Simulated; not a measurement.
# Ba2Bi3 (110): surface energy and levels

This session takes Ba2Bi3 and sets out to find the bulk's equilibrium cell, then cut the (110) surface, relax it and get its surface energy and levels.

Method: DFT PBE, scalar-relativistic, plane waves, PAW.

2 further runs of the same task are left out: 2 that didn't finish.

## 1. The system as given

The structure is orthorhombic, space group Immm (No. 71). The conventional cell has a = 4.819 Å, b = 7.989 Å, c = 9.982 Å, α = 90.00°, β = 90.00°, γ = 90.00°. Ba (site symmetry mm2) has 8 Bi at 3.63 to 3.67 Å as nearest neighbours. Around Bi (site symmetry mmm) lie 4 Bi at 3.38 Å and 4 Ba at 3.66 Å. Bi (site symmetry m2m) is surrounded by 3 Bi at 3.25 to 3.38 Å and 6 Ba at 3.63 to 3.67 Å.

Structure file:

```
CELL_PARAMETERS angstrom
-2.40930 3.99450 4.99100
2.40930 -3.99450 4.99100
2.40930 3.99450 -4.99100
ATOMIC_POSITIONS crystal
Ba 0.72450 0.22450 0.50000
Ba 0.27550 0.77550 0.50000
Bi 0.00000 0.00000 0.00000
Bi 0.70320 0.50000 0.20320
Bi 0.29680 0.50000 0.79680
```

The structure comes from the Crystallography Open Database.

## 2. Probe: one point at the start

Contents of input.yaml:

```yaml
crystal:
  lattice:
    - [-2.4092999379, 3.9944998972, 4.9909998715]
    - [2.4092999379, -3.9944998972, 4.9909998715]
    - [2.4092999379, 3.9944998972, -4.9909998715]
  atoms:
    - { symbol: Ba, position: [0.7245, 0.2245, 0.5] }
    - { symbol: Ba, position: [0.2755, 0.7755, 0.5] }
    - { symbol: Bi, position: [0.0, 0.0, 0.0] }
    - { symbol: Bi, position: [0.7032, 0.5, 0.2032] }
    - { symbol: Bi, position: [0.2968, 0.5, 0.7968] }
basis:
  ecutwfc: 420
kpoints:
  mp_grid: { grid: [4, 4, 4] }
hamiltonian:
  xc: pbe
scf:
  occupations: { method: gaussian, width: 0.1 }
output:
  forces: true
  stress: true
  eigenvalues: true
```

On the command line:

```bash
$ dft run input.yaml --threads 4 --pin off --max-ram 10240MiB --backend cpu --events-out ev --progress --plain --runs-dir out
```

What it wrote (excerpt; [...] marks lines left out):

```text
[...]
SCF converged after 7 iterations
Free energy (F): -49092.659562 eV
[...]
E sigma→0 (E₀):  -49092.652484 eV
Entropy (-TS):   -0.014155 eV (-2.831 meV/atom)
Fermi energy:    9.174926 eV
[...]
--- Forces (eV/Å), atoms counted from 1 ---
  atom   1  Ba     0.00000000    -0.00000000    -0.06140573
  atom   2  Ba     0.00000000     0.00000000     0.06140573
  atom   3  Bi     0.00000000    -0.00000000     0.00000000
  atom   4  Bi     0.00000000     0.07241760    -0.00000000
  atom   5  Bi     0.00000000    -0.07241760     0.00000000
[...]
--- Stress (GPa, compression-positive) ---
        1.092391      -0.000000       0.000000
       -0.000000       0.496374       0.000000
        0.000000       0.000000       1.975733
  P = ⅓ Tr σ = 1.1882 GPa (11.882 kbar)
--- Band table (eV; the first three rows and the last of 18) ---
[...]
```

Wall time 2.7 s (4 threads of Arm Neoverse V1, shared host); peak memory 0.6 GiB.

From the probe: pressure 1.2 GPa, largest force 0.07 eV/Å, gap on this mesh none (metal). By this gap the next run takes a mesh of 10×10×10.

## 3. Full relaxation

Edit input.yaml of step 2 so:

```diff
@@ -14,3 +14,3 @@
 kpoints:
-  mp_grid: { grid: [4, 4, 4] }
+  mp_grid: { grid: [10, 10, 10] }
 hamiltonian:
@@ -23 +23,6 @@
   eigenvalues: true
+relax:
+  adjacent_minimum: "off"
+  f_tol: 0.005
+  max_steps: 80
+  cell: { stress_tol: 0.05 }
```

On the command line:

```bash
$ dft run input.yaml --threads 4 --pin off --max-ram 10240MiB --backend cpu --events-out ev --progress --plain --runs-dir out
```

What it wrote:

```text
Warning: RAYON_NUM_THREADS=4 ignored (pool sized by the plan → 4); use --threads N
Engine: dft, aarch64-unknown-linux-gnu
Pseudopotentials: kind: paw
Pseudopotential: Ba, paw, valence charge 10, recommended cutoff 420 eV (normal), Ba.paw
Pseudopotential: Bi, paw, valence charge 15, recommended cutoff 420 eV (normal), Bi.paw
Functional definition: PBE
  parameter kappa = 0.804
  parameter beta = 0.06672455060314922
  exchange = pbe_x(kappa = kappa, mu = beta*pi^2/3)
  correlation = pbe_c(beta = beta)
Crystal: 5 atoms, lattice volume = 192.132 Å³
Basis set: ecut = 420 eV, 3777 PW (Γ), exchange–correlation on 96×96×96 points (8 copies of the dense FFT grid, shifted against one another)
Bands: 39, of which v1, the nominal top of the filled ones, is band 33 counted from 1 (32 counted from 0)
Symmetry: 8 space group operations
Space group: Immm (ITA 71), of the structure as read, at distance tolerance 5.8e-5 Å
k-points: 171 of 1000
Non-local potential: Ba, projectors of the file, l = 0: 3, l = 1: 2, l = 2: 2, l = 3: 2
Non-local potential: Bi, projectors of the file, l = 0: 2, l = 1: 2, l = 2: 2, l = 3: 2
PAW form: soft (Blöchl's): semilocal exchange-correlation on the pseudo side does not see the compensation charge
PAW one-centre angular grid: Ba, 194 points (default); XC on 64 Gauss nodes
PAW one-centre angular grid: Bi, 590 points (default); XC on 64 Gauss nodes
Initial density: superposition of atomic densities (neutral atoms: chi_scale 0, normalization atom), corrected by the library's trained network
Initial wavefunctions: pseudopotential atomic-orbital guess
Functional: x = pbe(κ = 0.804, μ = 0.2195149727645171), c = pbe(β = 0.06672455060314922)
SCF iter   1: F=—  HF=-49092.649252 eV  |F-HF|=—  |Δ(HF+E_count)|=         —  Δρ=1.51e-3  dr2=5.78e-3  ethr=1.77e-3  ⟨swp⟩=10.0  Hψ=34312  notcnv=0
preconditioner: auto → Kerker (q_TF=auto, 2.277 Å⁻¹)  [metal: Δε(μ)=0.009 eV  Ē_g=9.986 eV  σ=0.100 eV  W_gap=0.05  n_scr=40 (ndim 8)  ℏωp=14.9 eV  f_vac=0.000  D(μ)=2.26/eV (n_scr^D=10)]
SCF iter   2: F=—  HF=-49092.647739 eV  |F-HF|=—  |Δ(HF+E_count)|=   1.51e-3  Δρ=9.75e-4  dr2=2.64e-3  ethr=8.90e-6  ⟨swp⟩=2.1  Hψ=13429  notcnv=0  defer=1
SCF iter   3: F=—  HF=-49092.648026 eV  |F-HF|=—  |Δ(HF+E_count)|=   2.87e-4  Δρ=3.49e-4  dr2=2.66e-4  ethr=4.07e-6  ⟨swp⟩=2.2  Hψ=11017  notcnv=0  defer=1
SCF iter   4: F=—  HF=-49092.647979 eV  |F-HF|=—  |Δ(HF+E_count)|=   4.72e-5  Δρ=1.45e-4  dr2=5.87e-5  ethr=4.10e-7  ⟨swp⟩=2.0  Hψ=11582  notcnv=0  defer=1
SCF iter   5: F=—  HF=-49092.647920 eV  |F-HF|=—  |Δ(HF+E_count)|=   5.90e-5  Δρ=4.29e-5  dr2=7.38e-6  ethr=9.03e-8  ⟨swp⟩=2.0  Hψ=11579  notcnv=0  defer=1
SCF iter   6: F=—  HF=-49092.647920 eV  |F-HF|=—  |Δ(HF+E_count)|=   3.16e-7  Δρ=1.17e-5  dr2=4.16e-7  ethr=1.14e-8  ⟨swp⟩=2.0  Hψ=8943  notcnv=0  defer=1
SCF iter   7: F=-49092.647920 eV  HF=-49092.647920 eV  |F-HF|=5.02e-10  |Δ(HF+E_count)|=   1.52e-9  Δρ=2.64e-6  dr2=2.47e-8  ethr=1.54e-10  ⟨swp⟩=11.0  Hψ=36757  notcnv=0
SCF 1 converged in 7 iterations: F = -49092.647920 eV  dr2 = 2.47e-8
relax step   1: F+E_penalty+E_count = -49092.64792034 eV  Δ(F+E_penalty+E_count) = +0.000e0 eV  max|allowed force component| = 5.998e-2 eV/Å  Δτ_max = 0.0000 Å  P = +1.141 GPa  Ω = 192.132 Å³  (7 SCF iters, dr2 threshold 1.00e-7 eV, accepted)
Crystal: 5 atoms, lattice volume = 198.429 Å³
Basis set: ecut = 420 eV, 3873 PW (Γ), exchange–correlation on 96×96×96 points (8 copies of the dense FFT grid, shifted against one another)
Initial density: handed on by an earlier stage of this run
Initial wavefunctions: those handed on with the density
iter 1 solved again at ethr=2.79e-5 eV; its pass at ethr=3.10e-3 eV (dr2=1.81e-2 eV) is discarded
SCF iter   1: F=—  HF=-49092.692880 eV  |F-HF|=—  |Δ(HF+E_count)|=         —  Δρ=1.64e-3  dr2=1.96e-2  ethr=2.79e-5  ⟨swp⟩=1.8  Hψ=41162  notcnv=0
preconditioner: auto → Kerker (q_TF=auto, 2.265 Å⁻¹)  [metal: Δε(μ)=0.007 eV  Ē_g=9.952 eV  σ=0.100 eV  W_gap=0.04  n_scr=44 (ndim 8)  ℏωp=14.7 eV  f_vac=0.000  D(μ)=2.44/eV (n_scr^D=10)]
SCF iter   2: F=—  HF=-49092.689213 eV  |F-HF|=—  |Δ(HF+E_count)|=   3.67e-3  Δρ=1.04e-3  dr2=8.60e-3  ethr=2.79e-5  ⟨swp⟩=1.5  Hψ=6876  notcnv=0
SCF iter   3: F=—  HF=-49092.686318 eV  |F-HF|=—  |Δ(HF+E_count)|=   2.90e-3  Δρ=2.56e-4  dr2=4.78e-4  ethr=1.32e-5  ⟨swp⟩=2.0  Hψ=8787  notcnv=0
SCF iter   4: F=—  HF=-49092.686145 eV  |F-HF|=—  |Δ(HF+E_count)|=   1.73e-4  Δρ=1.11e-4  dr2=5.13e-5  ethr=7.35e-7  ⟨swp⟩=2.0  Hψ=11378  notcnv=0
SCF iter   5: F=—  HF=-49092.686143 eV  |F-HF|=—  |Δ(HF+E_count)|=   2.18e-6  Δρ=2.77e-5  dr2=3.99e-6  ethr=7.89e-8  ⟨swp⟩=2.1  Hψ=9130  notcnv=0
SCF iter   6: F=-49092.686143 eV  HF=-49092.686143 eV  |F-HF|=5.73e-8  |Δ(HF+E_count)|=   6.82e-8  Δρ=9.26e-6  dr2=4.28e-7  ethr=7.69e-10  ⟨swp⟩=9.7  Hψ=38496  notcnv=0
SCF 2 converged in 6 iterations: F = -49092.686143 eV  dr2 = 4.28e-7
relax step   2: F+E_penalty+E_count = -49092.68614268 eV  Δ(F+E_penalty+E_count) = -3.822e-2 eV  max|allowed force component| = 1.244e-2 eV/Å  Δτ_max = 0.0159 Å  P = +0.053 GPa  Ω = 198.429 Å³  energy of the carried Pulay correction = -6.140e-4 eV  (6 SCF iters, dr2 threshold 5.00e-7 eV, accepted)
Crystal: 5 atoms, lattice volume = 198.741 Å³
Basis set: ecut = 420 eV, 3885 PW (Γ), exchange–correlation on 96×96×96 points (8 copies of the dense FFT grid, shifted against one another)
iter 1 solved again at ethr=1.86e-7 eV; its pass at ethr=3.10e-3 eV (dr2=1.21e-4 eV) is discarded
SCF iter   1: F=—  HF=-49092.686500 eV  |F-HF|=—  |Δ(HF+E_count)|=         —  Δρ=1.39e-4  dr2=1.51e-4  ethr=1.86e-7  ⟨swp⟩=3.0  Hψ=38908  notcnv=0
preconditioner: auto → Kerker (q_TF=auto, 2.265 Å⁻¹)  [metal: Δε(μ)=0.002 eV  Ē_g=9.947 eV  σ=0.100 eV  W_gap=0.01  n_scr=44 (ndim 8)  ℏωp=14.7 eV  f_vac=0.000  D(μ)=2.42/eV (n_scr^D=10)]
SCF iter   2: F=—  HF=-49092.686479 eV  |F-HF|=—  |Δ(HF+E_count)|=   2.08e-5  Δρ=9.21e-5  dr2=7.37e-5  ethr=1.86e-7  ⟨swp⟩=1.0  Hψ=6673  notcnv=0
SCF iter   3: F=—  HF=-49092.686470 eV  |F-HF|=—  |Δ(HF+E_count)|=   8.62e-6  Δρ=2.18e-5  dr2=2.65e-6  ethr=1.13e-7  ⟨swp⟩=2.0  Hψ=8714  notcnv=0
SCF iter   4: F=—  HF=-49092.686418 eV  |F-HF|=—  |Δ(HF+E_count)|=   5.26e-5  Δρ=9.74e-6  dr2=4.46e-7  ethr=4.08e-9  ⟨swp⟩=2.0  Hψ=11935  notcnv=0
SCF iter   5: F=-49092.686418 eV  HF=-49092.686418 eV  |F-HF|=1.88e-9  |Δ(HF+E_count)|=   1.02e-8  Δρ=2.34e-6  dr2=2.59e-8  ethr=8.47e-11  ⟨swp⟩=5.6  Hψ=36531  notcnv=0
SCF 3 converged in 5 iterations: F = -49092.686418 eV  dr2 = 2.59e-8
relax step   3: F+E_penalty+E_count = -49092.68641778 eV  Δ(F+E_penalty+E_count) = -2.751e-4 eV  max|allowed force component| = 1.961e-3 eV/Å  Δτ_max = 0.0027 Å  P = +0.005 GPa  Ω = 198.741 Å³  energy of the carried Pulay correction = -6.439e-4 eV  (5 SCF iters, dr2 threshold 5.51e-8 eV, accepted)
Initial wavefunctions: pseudopotential atomic-orbital guess (no wavefunctions were taken with the density)
iter 1 solved again at ethr=5.52e-7 eV; its pass at ethr=3.10e-3 eV (dr2=3.59e-4 eV) is discarded
SCF iter   1: F=—  HF=-49092.686118 eV  |F-HF|=—  |Δ(HF+E_count)|=         —  Δρ=1.68e-4  dr2=1.61e-6  ethr=5.52e-7  ⟨swp⟩=3.3  Hψ=53800  notcnv=0
preconditioner: auto → Kerker (q_TF=auto, 2.265 Å⁻¹)  [metal: Δε(μ)=0.004 eV  Ē_g=9.946 eV  σ=0.100 eV  W_gap=0.02  n_scr=44 (ndim 8)  ℏωp=14.7 eV  f_vac=0.000  D(μ)=2.42/eV (n_scr^D=10)]
SCF iter   2: F=—  HF=-49092.686759 eV  |F-HF|=—  |Δ(HF+E_count)|=   6.41e-4  Δρ=8.53e-5  dr2=4.02e-7  ethr=2.47e-9  ⟨swp⟩=2.4  Hψ=12457  notcnv=0
SCF iter   3: F=—  HF=-49092.686996 eV  |F-HF|=—  |Δ(HF+E_count)|=   2.37e-4  Δρ=2.36e-6  dr2=5.85e-9  ethr=6.18e-10  ⟨swp⟩=2.9  Hψ=11248  notcnv=0
SCF iter   4: F=—  HF=-49092.686996 eV  |F-HF|=—  |Δ(HF+E_count)|=   1.14e-7  Δρ=5.09e-7  dr2=1.62e-9  ethr=9.00e-12  ⟨swp⟩=2.1  Hψ=9101  notcnv=0
SCF iter   5: F=—  HF=-49092.686996 eV  |F-HF|=—  |Δ(HF+E_count)|=  8.73e-11  Δρ=1.93e-7  dr2=2.31e-10  ethr=2.49e-12  ⟨swp⟩=2.0  Hψ=8262  notcnv=0
SCF iter   6: F=-49092.686996 eV  HF=-49092.686996 eV  |F-HF|=1.46e-11  |Δ(HF+E_count)|=  7.28e-11  Δρ=5.36e-8  dr2=1.52e-11  ethr=1.00e-12  ⟨swp⟩=6.7  Hψ=32763  notcnv=0
SCF 4 converged in 6 iterations: F = -49092.686996 eV  dr2 = 1.52e-11
relax step   4: F+E_penalty+E_count = -49092.68699594 eV  Δ(F+E_penalty+E_count) = -5.782e-4 eV  max|allowed force component| = 1.893e-3 eV/Å  Δτ_max = 0.0000 Å  P = +0.004 GPa  Ω = 198.741 Å³  stress off target by 2.01e-2 GPa  SCF on the basis re-selected at this cell (its energy is not comparable with the rows above)  (6 SCF iters)
basis re-selected at this cell: Δ(F+E_penalty+E_count) = -5.782e-4 eV, ΔP = -0.002 GPa vs the last step (what re-selecting the basis moved, of the pressure what is left beyond the Pulay correction that the steps carried, after the strain that the cell walked since its last selection, with what the two solves' SCF thresholds leave and, on support functions, any second-order correction that the steps lacked; it is no measure of the basis error at this ecutwfc). This SCF's stress stands 2.01e-2 GPa from its target on what of the cell is left free (relax.cell.stress_tol is 5.00e-2 GPa) and its largest allowed force component is 1.89e-3 eV/Å (relax.f_tol is 5.00e-3 eV/Å): within both
SCF converged after 6 iterations
Free energy (F): -49092.686996 eV
Harris-Foulkes:  -49092.686996 eV  (|F-HF|=1.46e-11)
Internal energy: -49092.674896 eV  (E = F + TS)
E sigma→0 (E₀):  -49092.680946 eV
Entropy (-TS):   -0.012100 eV (-2.420 meV/atom)
Fermi energy:    8.888199 eV
--- Per-component energies (eV) ---
  E_band       = -445.167439
  E_kinetic    = 1245.364856
  E_local      = -5712.128220  (includes V_loc(G=0)·N_el)
  E_nonlocal   = 1789.528489
  E_hartree    = 1933.085367
  E_xc         = -789.359285
  E_vxc        = -703.586522  (∫ρ·V_xc dr)
  E_paw        = -42442.023924  (= ΣΔE_a)
  E_vpaw       = -930.515327  (= ΣTr[D̂ρ^β])
  E_aug_tail   = -0.001318  (compensation charges beyond the density's cutoff)
  E_ewald      = -5117.140861
  E_smearing   = -0.012100  (= −TS)
  E_closure    = 0.000000  (closes the sum)
  Σ components = -49092.686996   (vs F -49092.686996, Δ=0.00e0)
--- Forces (eV/Å), atoms counted from 1 ---
  atom   1  Ba     0.00000000     0.00000000    -0.00189280
  atom   2  Ba     0.00000000     0.00000000     0.00189280
  atom   3  Bi     0.00000000     0.00000000     0.00000000
  atom   4  Bi     0.00000000     0.00008721     0.00000000
  atom   5  Bi     0.00000000    -0.00008721     0.00000000
  max |Σ_I F_I| component: 4.34e-19 eV/Å
--- Stress (GPa, compression-positive) ---
        0.020117       0.000000       0.000000
        0.000000      -0.011581       0.000000
        0.000000       0.000000       0.003014
  P = ⅓ Tr σ = 0.0039 GPa (0.039 kbar)
--- Band table (eV; the first three rows and the last of 171) ---
  k-point 0: bands = ["-19.2222", "-19.2016", "-13.6575", "-13.6329", "-13.4929", "-13.4905", "-13.4514", "-13.3813", "-13.3444", "-13.2727", "-13.2637", "-13.2614", "-13.2257", "-13.1946", "-13.1899", "-13.1764", "-13.1616", "-4.5778", "-4.5694", "-4.4482", "-4.3827", "-4.3512", "-4.3461", "-2.6300", "-0.9634", "-0.4694", "6.4925", "7.0368", "7.3354", "7.3947", "7.9711", "8.1140", "8.4268", "9.1960", "10.2228", "11.1108", "11.4345", "11.8501", "12.2152"]
  k-point 1: bands = ["-19.2210", "-19.2018", "-13.6560", "-13.6316", "-13.4930", "-13.4906", "-13.4532", "-13.3830", "-13.3393", "-13.2725", "-13.2665", "-13.2630", "-13.2260", "-13.1948", "-13.1897", "-13.1771", "-13.1601", "-4.5785", "-4.5574", "-4.4432", "-4.3926", "-4.3877", "-4.3547", "-2.5372", "-1.0477", "-0.4316", "6.3005", "6.9634", "7.3113", "7.3935", "7.6727", "8.1415", "8.9074", "9.3456", "9.9171", "11.2497", "11.4185", "12.1154", "12.3361"]
  k-point 2: bands = ["-19.2177", "-19.2024", "-13.6515", "-13.6283", "-13.4933", "-13.4907", "-13.4572", "-13.3860", "-13.3294", "-13.2781", "-13.2723", "-13.2619", "-13.2266", "-13.1951", "-13.1896", "-13.1775", "-13.1581", "-4.5794", "-4.5317", "-4.4819", "-4.4341", "-4.4082", "-4.3676", "-2.2880", "-1.2223", "-0.4033", "6.0072", "6.5460", "7.2728", "7.3928", "7.7630", "8.1509", "8.5967", "9.7347", "10.3649", "11.4022", "11.5255", "11.9233", "12.3567"]
  k-point 170: bands = ["-19.2154", "-19.2071", "-13.6575", "-13.6325", "-13.4926", "-13.4904", "-13.4511", "-13.3808", "-13.3442", "-13.2762", "-13.2635", "-13.2614", "-13.2261", "-13.1940", "-13.1903", "-13.1762", "-13.1622", "-4.8469", "-4.6614", "-4.4153", "-4.3922", "-4.3335", "-4.3261", "-2.0704", "-0.7255", "-0.6510", "5.5642", "6.6741", "6.9959", "7.8085", "8.1178", "9.0176", "9.1516", "9.1784", "9.9399", "10.2560", "11.0345", "11.3533", "11.6142"]
--- Relaxed structure (3 steps of the walk, 3 accepted, 1 SCFs on fresh bases) ---
  F+E_penalty+E_count = -49092.68699594 eV   max|allowed force component| = 1.893e-3 eV/Å   (the final SCF, on the basis selected at the relaxed cell)
  cell:  # Å, volume = 198.7409 Å³
    - [-2.4252095207552, 3.9900048690652534, 5.134575629099549]
    - [2.4252095207552, -3.9900048690652534, 5.134575629099549]
    - [2.4252095207552, 3.9900048690652534, -5.134575629099549]
  atoms:
    - { symbol: Ba, position: [0.7229860240803978, 0.22298602408039783, 0.5] }
    - { symbol: Ba, position: [0.27701397591960225, 0.7770139759196022, 0.5] }
    - { symbol: Bi, position: [9.028537965285412e-21, 8.68925826808054e-21, 3.392796972048711e-22] }
    - { symbol: Bi, position: [0.7051870394860926, 0.5, 0.20518703948609263] }
    - { symbol: Bi, position: [0.2948129605139073, 0.5, 0.7948129605139074] }
```

It took 89 s on 4 threads of Arm Neoverse V1, shared host; peak memory 1.2 GiB.

The steps of the relaxation:

```
step  energy from step 1 (eV/cell)  largest force component (eV/Å)  pressure (GPa)  volume (Å³)
   1                        0.0000                          0.0600            1.14       192.13
   2                       -0.0382                          0.0124            0.05       198.43
   3                       -0.0385                          0.0020            0.01       198.74
   4                       -0.0391                          0.0019            0.00       198.74
```

Step 1 is the start. Step 4 repeats the geometry before it on a plane-wave basis chosen anew for that cell, so its energy need not be comparable with the rows above.

Lengths and angles in the start's conventional setting:

|  | before | after | change |
| --- | --- | --- | --- |
| a (Å) | 4.819 | 4.850 | +0.7 % |
| b (Å) | 7.989 | 7.980 | -0.1 % |
| c (Å) | 9.982 | 10.269 | +2.9 % |
| volume (Å³/atom) | 38.43 | 39.75 | +3.4 % |
| shortest distance (Å) | 3.247 | 3.275 | +0.9 % |
| space group (0.01 Å) | Immm | Immm | same |

Forces and stress were held to the start's 8 operations: a distortion of lower symmetry was not tested.

## 4. Bulk reference on the slab's mesh

Contents of input.yaml:

```yaml
crystal:
  lattice:
    - [6.9401474743, 0.0, 0.0]
    - [0.6573472441, 6.9089464874, 0.0]
    - [1.6949614518, -1.8638819539, 4.1448298659]
  atoms:
    - { symbol: Ba, position: [0.2770139759, 0.2770139759, 0.5] }
    - { symbol: Ba, position: [0.7229860241, 0.7229860241, 0.5] }
    - { symbol: Bi, position: [0.0, 0.0, 0.0] }
    - { symbol: Bi, position: [0.2948129605, 0.7051870395, 0.2051870395] }
    - { symbol: Bi, position: [0.7051870395, 0.2948129605, 0.7948129605] }
basis:
  ecutwfc: 420
kpoints:
  mp_grid: { grid: [5, 5, 8] }
hamiltonian:
  xc: pbe
scf:
  occupations: { method: gaussian, width: 0.1 }
output:
  forces: true
  stress: true
  eigenvalues: true
```

On the command line:

```bash
$ dft run input.yaml --threads 4 --pin off --max-ram 10240MiB --backend cpu --events-out ev --progress --plain --runs-dir out
```

What it wrote (excerpt; [...] marks lines left out):

```text
Warning: crystal.symmetry: narrowed to the stabiliser of the k-point mesh — unitary ops 8 → 4; excluded 4 operations that carry a point of the 5×5×8 mesh (shift [0, 0, 0]) off the mesh (the run samples exactly the mesh kpoints.mp_grid names, as under crystal.symmetry.detect: false, and [...]
Warning: RAYON_NUM_THREADS=4 ignored (pool sized by the plan → 4); use --threads N
[...]
Pseudopotentials: kind: paw
Pseudopotential: Ba, paw, valence charge 10, recommended cutoff 420 eV (normal), Ba.paw
Pseudopotential: Bi, paw, valence charge 15, recommended cutoff 420 eV (normal), Bi.paw
[...]
Entropy (-TS):   -0.015292 eV (-3.058 meV/atom)
Fermi energy:    8.885671 eV
[...]
--- Forces (eV/Å), atoms counted from 1 ---
  atom   1  Ba    -0.00745816    -0.00678224    -0.00000000
  atom   2  Ba     0.00745816     0.00678224     0.00000000
  atom   3  Bi     0.00000000     0.00000000     0.00000000
  atom   4  Bi    -0.00018063     0.00019864     0.01461084
  atom   5  Bi     0.00018063    -0.00019864    -0.01461084
[...]
--- Stress (GPa, compression-positive) ---
        0.000612       0.013766      -0.005562
        0.013766      -0.002008       0.006117
       -0.005562       0.006117       0.005286
  P = ⅓ Tr σ = 0.0013 GPa (0.013 kbar)
--- Band table (eV; the first three rows and the last of 63) ---
[...]
```

Wall time 8 s (4 threads of Arm Neoverse V1, shared host); peak memory 0.76 GiB.

The bulk reference has the slab's in-plane cell, mesh and smearing. Its energy with the smearing taken to zero: -9818.5353 eV/atom.

## 5. Cutting the (110) slab

Planes are indexed in the bulk's conventional cell (Immm (No. 71)), a = 4.850 Å, b = 7.980 Å, c = 10.269 Å, α = 90.00°, β = 90.00°, γ = 90.00°.

The slab is a (110) slab, 11.2 Å thick as cut, with 15 Å of vacuum; its outer planes are Bi (top) and Ba (bottom).

The slab as cut. Its planes from the bottom up:

```
plane  atoms per cell  height over the lowest (Å)
    1             Ba2                        0.00
    2              Bi                        1.22
    3              Bi                        2.07
    4              Bi                        2.92
    5             Ba2                        4.14
    6              Bi                        5.37
    7              Bi                        6.22
    8              Bi                        7.07
    9             Ba2                        8.29
   10              Bi                        9.51
   11              Bi                       10.36
   12              Bi                       11.21
```

(Part 1 of 4 ends here.)
